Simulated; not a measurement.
# AgI: response to strain

AgI is deformed so: equal xx and yy strain of -2 %. What stress and forces result, by LAPW, PAW and all-electron datasets made for the crystal?

Computed with an electronic-structure code (DFT PBEsol, scalar-relativistic, unless a step's input says otherwise).

## (1) The structure to begin with

It takes space group Fm-3m (No. 225, cubic). The conventional cell has a = 6.067 Å, b = 6.067 Å, c = 6.067 Å, α = 90.00°, β = 90.00°, γ = 90.00°. Ag (site symmetry m-3m) is surrounded by 6 I at 3.03 Å. I (site symmetry m-3m) is surrounded by 6 Ag at 3.03 Å.

Structure file:

```
Ag I
1.0
     0.00000    3.03350    3.03350
     3.03350    0.00000    3.03350
     3.03350    3.03350    0.00000
Ag I
1 1
Direct
  0.00000 0.00000 0.00000
  0.50000 0.50000 0.50000
```

Atoms are numbered in the order of the input: Ag1, I2.

## (2) The deformed structure

Space group Fm-3m before, I4/mmm after.

## (3) All-electron LAPW

Contents of input.yaml:

```yaml
crystal:
  lattice:
    - [0.0, 2.97283, 3.0335]
    - [2.97283, 0.0, 3.0335]
    - [2.97283, 2.97283, 0.0]
  atoms:
    - { symbol: Ag, position: [0.0, 0.0, 0.0] }
    - { symbol: I, position: [0.5, 0.5, 0.5] }
kpoints:
  mp_grid: { grid: [8, 8, 8] }
  band_path:
    path:
      - [0.0, 0.0, 0.0]
      - [0.0, 0.5, 0.5]
      - [0.25, 0.75, 0.5]
      - [0.0, 0.5, 0.0]
      - [0.0, 0.0, 0.0]
      - [0.5, 0.5, 0.0]
      - [0.37005, 0.62995, 0.0]
      - [-0.37005, 0.37005, 0.0]
      - [0.0, 0.0, 0.0]
    npoints: 5
scf:
  occupations: { method: fermi_dirac, width: 0.01 }
hamiltonian:
  xc: pbesol
  pseudopotentials: { kind: all_electron, lapw: { basis_error: 0.00025 } }
output:
  forces: true
  stress: true
  eigenvalues: true
```

Command:

```bash
dft run input.yaml --threads 1 --pin off --max-ram 3072MiB --backend cpu --events-out ev --progress --plain --runs-dir out
```

What it wrote, cut to the lines that bear on the results:

```text
LAPW: plane waves up to 8.122 Å⁻¹, error target 2.5e-4 eV per atom; small_component_spin mean_spin; Ag in spheres of 1.507 Å, 19 of its electrons in bands, Dirac shells []; I in spheres of 1.466 Å, 25 of its electrons in bands, Dirac shells []
[...]
Pseudopotentials: kind: all_electron
Pseudopotential: Ag, LAPW, valence charge 19, Koelling and Harmon's equation, gaussian nucleus
Pseudopotential: I, LAPW, valence charge 25, Koelling and Harmon's equation, gaussian nucleus
Functional definition: PBEsol
[...]
Crystal: 2 atoms, lattice volume = 53.618 Å³
Basis set: ecut = 251.3290216397852 eV, 531 PW (Γ), exchange–correlation at level 2
Bands: 27, of which v1, the nominal top of the filled ones, is band 22 counted from 1 (21 counted from 0)
Symmetry: 16 space group operations
Space group: I4/mmm (ITA 139), of the structure as read, at distance tolerance 3.8e-5 Å
k-points: 59 of 512
[...]
SCF iter   1: F=—  HF=-338149.691158 eV  |F-HF|=—  |Δ(HF+E_count)|=         —  Δρ=1.08e-2  dr2=1.13e-1  ethr=2.54e-4  ⟨swp⟩=3.0  Hψ=10630  notcnv=0
[...]
SCF iter   7: F=-338149.582846 eV  HF=-338149.582846 eV  |F-HF|=2.33e-9  |Δ(HF+E_count)|=   3.20e-8  Δρ=1.35e-6  dr2=8.04e-10  ethr=1.34e-10  ⟨swp⟩=2.7  Hψ=4686  notcnv=0
[...]
NSCF: frozen V_eff on 41 k-points
SCF converged after 7 iterations
Free energy (F): -338149.582846 eV
[...]
E sigma→0 (E₀):  -338149.582846 eV
Fermi energy:    12.178360 eV
[...]
--- Forces (eV/Å), atoms counted from 1 ---
  atom   1  Ag     0.00000000     0.00000000     0.00000000
  atom   2  I     -0.00000000     0.00000000     0.00000000
[...]
--- Stress (GPa, compression-positive) ---
        0.309787       0.000000       0.000000
        0.000000       0.309787       0.000000
        0.000000       0.000000      -0.494481
  P = ⅓ Tr σ = 0.0417 GPa (0.417 kbar)
--- Band table (eV; the first three rows and the last of 59) ---
[...]
```

It took 22 s on 1 thread of Intel Xeon Platinum 8375C at 2.90GHz (Ice Lake), shared host; peak memory 0.49 GiB.

Read from it: pressure 0.04 GPa; gap 0.29 eV, indirect from N to X.

## (4) Frozen-core PAW

Contents of input.yaml:

```yaml
crystal:
  lattice:
    - [0.0, 2.97283, 3.0335]
    - [2.97283, 0.0, 3.0335]
    - [2.97283, 2.97283, 0.0]
  atoms:
    - { symbol: Ag, position: [0.0, 0.0, 0.0] }
    - { symbol: I, position: [0.5, 0.5, 0.5] }
kpoints:
  mp_grid: { grid: [8, 8, 8] }
scf:
  occupations: { method: fermi_dirac, width: 0.01 }
hamiltonian:
  xc: pbesol
  pseudopotentials: { kind: paw }
output:
  forces: true
  stress: true
  eigenvalues: true
  efg: { contact_densities: true }
```

Command:

```bash
dft run input.yaml --threads 1 --pin off --max-ram 3072MiB --backend cpu --events-out ev --progress --plain --runs-dir out
```

What it wrote, cut to the lines that bear on the results:

```text
Ag, I: output.efg is read without spin–orbit coupling, which moves field gradients at and beside such atoms by some per cent and up to a factor of two; PAW files take it under magnetization.noncollinear and magnetization.spin_orbit
[...]
Pseudopotentials: kind: paw
Pseudopotential: Ag, paw, valence charge 19, recommended cutoff 420 eV (normal)
Pseudopotential: I, paw, valence charge 17, recommended cutoff 420 eV (normal)
Functional definition: PBEsol
[...]
Crystal: 2 atoms, lattice volume = 53.618 Å³
Basis set: ecut = 420 eV, 1047 PW (Γ), exchange–correlation on 60×60×60 points (8 copies of the dense FFT grid, shifted against one another)
Bands: 22, of which v1, the nominal top of the filled ones, is band 18 counted from 1 (17 counted from 0)
Symmetry: 16 space group operations
Space group: I4/mmm (ITA 139), of the structure as read, at distance tolerance 3.8e-5 Å
k-points: 59 of 512
[...]
SCF converged after 6 iterations
Free energy (F): -14954.818071 eV
[...]
E sigma→0 (E₀):  -14954.818071 eV
Fermi energy:    10.511325 eV
[...]
--- Forces (eV/Å), atoms counted from 1 ---
  atom   1  Ag    -0.00000000     0.00000000     0.00000000
  atom   2  I      0.00000000    -0.00000000     0.00000000
[...]
--- Stress (GPa, compression-positive) ---
        0.301739       0.000000       0.000000
        0.000000       0.301739       0.000000
        0.000000       0.000000      -0.502371
  P = ⅓ Tr σ = 0.0337 GPa (0.337 kbar)
--- PAW observables at the nuclei: V_zz in 10²¹ V/m², potentials from the cell's mean, atoms counted from 1 ---
  atom   1  Ag V_zz =    +0.906348   η = 0.0000   by run symmetry: allowed
            electrostatic potential = -7477.326938 V   contact ρ = 946953.050707 e/Å³
  atom   2  I  V_zz =    -2.797430   η = 0.0000   by run symmetry: allowed
            electrostatic potential = -8891.066738 V   contact ρ = 1601691.433980 e/Å³
--- Band table (eV; the first three rows and the last of 59) ---
[... band rows left out ...]
[...]
```

Wall time 4.7 s (1 thread of Intel Xeon Platinum 8375C at 2.90GHz (Ice Lake), shared host); peak memory 0.45 GiB.

Read from it: pressure 0.03 GPa; gap on the k mesh 0.29 eV; Vzz Ag1 0.91 (η = 0.00), I2 -2.80 (η = 0.00) (10²¹ V/m²).

## (5) All-electron PAW on datasets made for the crystal

input.yaml, as its differences from that of step 4:

```diff
@@ -14,3 +14,3 @@
   xc: pbesol
-  pseudopotentials: { kind: paw }
+  pseudopotentials: { kind: all_electron, datasets: crystal }
 output:
```

Command:

```bash
dft run input.yaml --threads 1 --pin off --max-ram 3072MiB --backend cpu --events-out ev --progress --plain --runs-dir out
```

What it wrote, cut to the lines that bear on the results:

```text
[...]
Ag, I: output.efg is read without spin–orbit coupling, which moves field gradients at and beside such atoms by some per cent and up to a factor of two; PAW files take it under magnetization.noncollinear and magnetization.spin_orbit
[...]
Pseudopotentials: kind: all_electron
Pseudopotential: Ag, paw, valence charge 19, recommended cutoff 240 eV (normal), Koelling and Harmon's equation, gaussian nucleus
Pseudopotential: I, paw, valence charge 17, recommended cutoff 240 eV (normal), Koelling and Harmon's equation, gaussian nucleus
Functional definition: PBEsol
[...]
Crystal: 2 atoms, lattice volume = 53.618 Å³
Basis set: ecut = 240 eV, 459 PW (Γ), exchange–correlation on 48×48×48 points (8 copies of the dense FFT grid, shifted against one another)
Bands: 13, of which v1, the nominal top of the filled ones, is band 9 counted from 1 (8 counted from 0)
[...]
  atom   1  Ag    -0.00000000     0.00000000     0.00000000
  atom   2  I      0.00000000     0.00000000     0.00000000
[...]
--- Stress (GPa, compression-positive) ---
        0.309614       0.000000       0.000000
        0.000000       0.309614       0.000000
        0.000000       0.000000      -0.494800
  P = ⅓ Tr σ = 0.0415 GPa (0.415 kbar)
  It holds what live shells' own plane waves past their cutoff add
--- PAW observables at the nuclei: V_zz in 10²¹ V/m², potentials from the cell's mean, atoms counted from 1 ---
  atom   1  Ag V_zz =    +0.915308   η = 0.0000   by run symmetry: allowed
            electrostatic potential = -7475.380080 V   contact ρ = 946946.699424 e/Å³
  atom   2  I  V_zz =    -2.812606   η = 0.0000   by run symmetry: allowed
            electrostatic potential = -8889.053563 V   contact ρ = 1601485.526835 e/Å³
--- Band table (eV; the first three rows and the last of 59) ---
  k-point 0: bands = ["-1.4661", "8.4114", "8.4342", "8.4385", "8.4870", "8.4870", "10.3946", "10.3946", "10.4739", "12.9011", "19.9978"]
[...]
```

Run time: 9.6 s. Hardware: 1 thread of Intel Xeon Platinum 8375C at 2.90GHz (Ice Lake), shared host; peak memory 0.55 GiB.

Read from it: pressure 0.04 GPa; gap on the k mesh 0.29 eV; Vzz Ag1 0.92 (η = 0.00), I2 -2.81 (η = 0.00) (10²¹ V/m²).

## (6) Stress and forces compared

Stress (GPa, compression positive):

```csv
method,xx,yy,zz,yz,xz,xy
LAPW,0.31,0.31,-0.49,0.00,0.00,0.00
PAW,0.30,0.30,-0.50,0.00,0.00,0.00
crystal datasets,0.31,0.31,-0.49,0.00,0.00,0.00
```

| method | pressure (GPa) | gap on the k mesh (eV) | Vzz Ag1 (10²¹ V/m²) | Vzz I2 (10²¹ V/m²) | SCF cycles, all passes |
| --- | --- | --- | --- | --- | --- |
| LAPW | 0.04 | 0.29 | – | – | 7 |
| PAW | 0.03 | 0.29 | 0.91 | -2.80 | 6 |
| crystal datasets | 0.04 | 0.29 | 0.92 | -2.81 | 8 |

## (7) What came out

| quantity | value |
| --- | --- |
| pressure | LAPW 0.04, PAW 0.03, crystal datasets 0.04 GPa |
| largest shear or deviatoric stress (LAPW) | 0.54 GPa |

The largest part of the stress beyond the pressure is 0.54 GPa in size, in the zz component; the atoms are carried along and not relaxed. No run of the undeformed cell stands beside it, so the pressure holds what the given cell had before the change. PAW: stress within 0.01 GPa of LAPW. Crystal datasets: stress within 0.01 GPa of LAPW. Spin-orbit coupling is left out, though the cell holds I; in elements this heavy it can shift bands and gaps by tenths of an eV.
